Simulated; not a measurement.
# CH₄AlClS₂: inputs that go wrong

Aim: try 3 inputs for CH₄AlClS₂ as typed, read how each ends, and find what has to change.

Program: an electronic-structure code, Gaussian basis. Level of theory: the settings change from run to run. These are calculated values, not measurements.

## (1) The relaxed structure

The structure was relaxed beforehand with PBE0-D4 in a triple-zeta def2 set.

9 atoms, charge 0, spin multiplicity 1.

Atoms are counted from 1 here; the program's logs count them from 0.

Bond lengths: S1–C2 1.859 Å, S1–H6 1.344 Å, C2–Al3 1.929 Å, C2–H7 1.086 Å, C2–H8 1.090 Å, Al3–S4 2.179 Å, Al3–Cl5 2.106 Å, S4–H9 1.344 Å. Angles: C2–S1–H6 96.9°, S1–C2–Al3 84.2°, S1–C2–H7 110.7°, S1–C2–H8 104.9°, Al3–C2–H7 126.3°, Al3–C2–H8 115.5°, H7–C2–H8 109.8°, C2–Al3–S4 120.6°, C2–Al3–Cl5 119.5°, S4–Al3–Cl5 119.7°, Al3–S4–H9 92.6°.

## (2) Input 1

Contents of in.yaml:

```yaml
crystal:
  periodic: [false, false, false]
  atoms:
    - {symbol: S, position_ang: [1.495144, -0.303996, 1.100766]}
    - {symbol: C, position_ang: [0.726860, -1.064929, -0.411335]}
    - {symbol: Al, position_ang: [-0.571691, 0.349467, -0.221649]}
    - {symbol: S, position_ang: [-2.516027, -0.041752, 0.680014]}
    - {symbol: Cl, position_ang: [-0.162981, 2.248142, -1.036831]}
    - {symbol: H, position_ang: [2.103090, 0.719705, 0.476565]}
    - {symbol: H, position_ang: [1.459911, -1.162124, -1.207151]}
    - {symbol: H, position_ang: [0.396254, -2.052929, -0.089836]}
    - {symbol: H, position_ang: [-2.842060, 1.262214, 0.692458]}
basis:
  gaussian: {orbitals: def2-TZVPPP}
magnetization: {spin_polarized: true, initial_magnetization: 0}
hamiltonian: {xc: {name: HF}}
correlation: {method: rpa}
scf: {lower_state_search: off}
```

Command:

```bash
$ dft run in.yaml --threads 4 --pin off --events-out ev --progress --plain --max-ram 10444MiB
```

Log:

```text
Error: <dir> can't be read: No such file or directory (os error 2)
```

Run time: 0.05 s. Hardware: 4 threads of Intel Xeon Platinum 8375C at 2.90GHz, shared host.

Diagnosis: The program refused the input before any cycle. It says: «<dir> can't be read: No such file or directory (os error 2)» The program finds no basis under the name given. Remedy: choose a basis that the program's library holds for every element.

## (3) Input 2

Contents of in.yaml:

```yaml
crystal:
  periodic: [false, false, false]
  atoms:
    - {symbol: S, position_ang: [1.495144, -0.303996, 1.100766]}
    - {symbol: C, position_ang: [0.726860, -1.064929, -0.411335]}
    - {symbol: Al, position_ang: [-0.571691, 0.349467, -0.221649]}
    - {symbol: S, position_ang: [-2.516027, -0.041752, 0.680014]}
    - {symbol: Cl, position_ang: [-0.162981, 2.248142, -1.036831]}
    - {symbol: H, position_ang: [2.103090, 0.719705, 0.476565]}
    - {symbol: H, position_ang: [1.459911, -1.162124, -1.207151]}
    - {symbol: H, position_ang: [0.396254, -2.052929, -0.089836]}
    - {symbol: H, position_ang: [-2.842060, 1.262214, 0.692458]}
basis:
  gaussian: {orbitals: def2-TZVP, final_grid: {core_spheres: 20, valence_spheres: 16, degree: 47}}
hamiltonian: {xc: {name: PBE1PBE}}
output: {forces: true}
```

The command is unchanged.

Log:

```text
Error: YAML parse error: error: line 15 column 19: hamiltonian.xc: no functional is named "PBE1PBE"; the names, which are not case-sensitive, are SVWN5, SPW92, PBE, PBE0, PBEsol, revPBE, revPBE0, RPBE, rPW86-PBE, HSE06, wPBEh, LC-wPBE, HISS, HF, BLYP, B3LYP, B3LYP5, BHLYP, CAM-B3LYP, r2SCAN, r2SCANh, r2SCAN0, r2SCAN50, B97, wB97, wB97X, wB97X-V, B97M-V, wB97M-V, B2PLYP, B2GP-PLYP, PBE0-DH, PBE-QIDH
  --> <input>:15:19
   |
13 | basis:
14 |   gaussian: {orbitals: def2-TZVP, final_grid: {core_spheres: 20, valence_spheres: 1…
15 | hamiltonian: {xc: {name: PBE1PBE}}
   |                   ^ hamiltonian.xc: no functional is named "PBE1PBE"; the names, which are not case-sensitive, are SVWN5, SPW92, PBE, PBE0, PBEsol, revPBE, revPBE0, RPBE, rPW86-PBE, HSE06, wPBEh, LC-wPBE, HISS, HF, BLYP, B3LYP, B3LYP5, BHLYP, CAM-B3LYP, r2SCAN, r2SCANh, r2SCAN0, r2SCAN50, B97, wB97, wB97X, wB97X-V, B97M-V, wB97M-V, B2PLYP, B2GP-PLYP, PBE0-DH, PBE-QIDH
16 | output: {forces: true}
   |
```

It took 0.05 s on 4 threads of Intel Xeon Platinum 8375C at 2.90GHz, shared host.

What is wrong: The program refused the input. The method's name isn't one that the program takes here. To mend it, name a functional that the program knows.

## (4) Input 3

Contents of in.yaml:

```yaml
crystal:
  periodic: [false, false, false]
  atoms:
    - {symbol: S, position_ang: [3.063012, -0.285207, 2.891001]}
    - {symbol: C, position_ang: [0.966926, -2.617210, -0.956287]}
    - {symbol: Al, position_ang: [-1.330759, 0.555376, -0.382477]}
    - {symbol: S, position_ang: [-5.371730, 0.021523, 1.155763]}
    - {symbol: Cl, position_ang: [-0.014855, 4.790005, -2.512850]}
    - {symbol: H, position_ang: [4.722958, 1.606022, 0.767933]}
    - {symbol: H, position_ang: [3.235129, -2.077583, -2.223586]}
    - {symbol: H, position_ang: [1.138146, -4.346641, -0.245096]}
    - {symbol: H, position_ang: [-6.001096, 2.265135, 1.888913]}
basis:
  gaussian: {orbitals: def2-TZVPP, fitting: {mean_field: cc-pVTZ-jkfit}}
hamiltonian: {xc: {name: wB97X-V}}
```

Same command.

Log:

```text
Functional definition: wB97X-V
  name "wB97X-V"
  cite "Mardirossian & Head-Gordon, Phys. Chem. Chem. Phys. 16, 9904 (2014) doi:10.1039/C3CP54374A"
  cite "Becke, J. Chem. Phys. 107, 8554 (1997) doi:10.1063/1.475007"
  cite "Vydrov & Van Voorhis, J. Chem. Phys. 133, 244103 (2010) doi:10.1063/1.3521275"
  parameter omega = 0.3/bohr
  parameter cx = 0.167
  parameter cx1 = 0.603
  parameter cx2 = 1.194
  parameter css0 = 0.556
  parameter css1 = -0.257
  parameter cos0 = 1.219
  parameter cos1 = -1.850
  parameter b = 6.0
  parameter c = 0.01
  exchange = spin_sum(e_x_unif_sr(omega)*poly(b97_u_x, 1 - cx, cx1, cx2)) + cx*exact_x_sr(omega) + exact_x_lr(omega)
  correlation = spin_sum(e_c_pw_same_spin*poly(b97_u_same, css0, css1))
      + integral(e_c_pw_opposite_spin*poly(b97_u_opposite, cos0, cos1)) + vv10(b, c)
683 factors; integrals over basis functions are off by at most 1.4e0 eV
683 factors; integrals over basis functions are off by at most 1.2e-4 eV
mean field evaluation 1: about -41823.4276 eV, gradient 6.1e1 eV
mean field evaluation 2: about -41327.3551 eV, gradient 2.8e2 eV
mean field evaluation 4: about -41629.2711 eV, gradient 1.2e2 eV
mean field evaluation 8: about -41854.1465 eV, gradient 6.2e0 eV
mean field evaluation 16: about -41855.8091 eV, gradient 9.3e-2 eV
mean field evaluation 32: about -41855.8419 eV, gradient 3.8e-3 eV
mean field evaluation 64: about -41855.8398 eV, gradient 9.8e-3 eV
mean field evaluation 96: about -41855.8385 eV, gradient 4.5e-2 eV
Error: SIGTERM received: run cancelled behind 107 evaluations of the mean field
```

Run time: 91 s. Hardware: 4 threads of Intel Xeon Platinum 8375C at 2.90GHz, shared host.

Diagnosis: The run hit its time limit. The geometry is stretched to more than twice its size. The shortest distance is 1.88 Å (C2–H8), against 1.09 Å in the relaxed molecule. Its coordinates are also moved off the relaxed structure (shortest distance 1.88 Å, against 1.09 Å), and have to be restored too. Fix: use the relaxed coordinates.

## (5) How the tries ended

| input | level | ended | cause | time |
| --- | --- | --- | --- | --- |
| 1 | RPA/def2-TZVPPP | refused | the program finds no basis under the name given | 0.05 s |
| 2 | PBE1PBE/def2-TZVP | refused | the method's name isn't one that the program takes here | 0.05 s |
| 3 | wB97X-V/def2-TZVPP | timeout | the geometry is stretched to more than twice its size | 91 s |

In words: 2 refused, 1 timeout. A refusal costs next to no computing time.
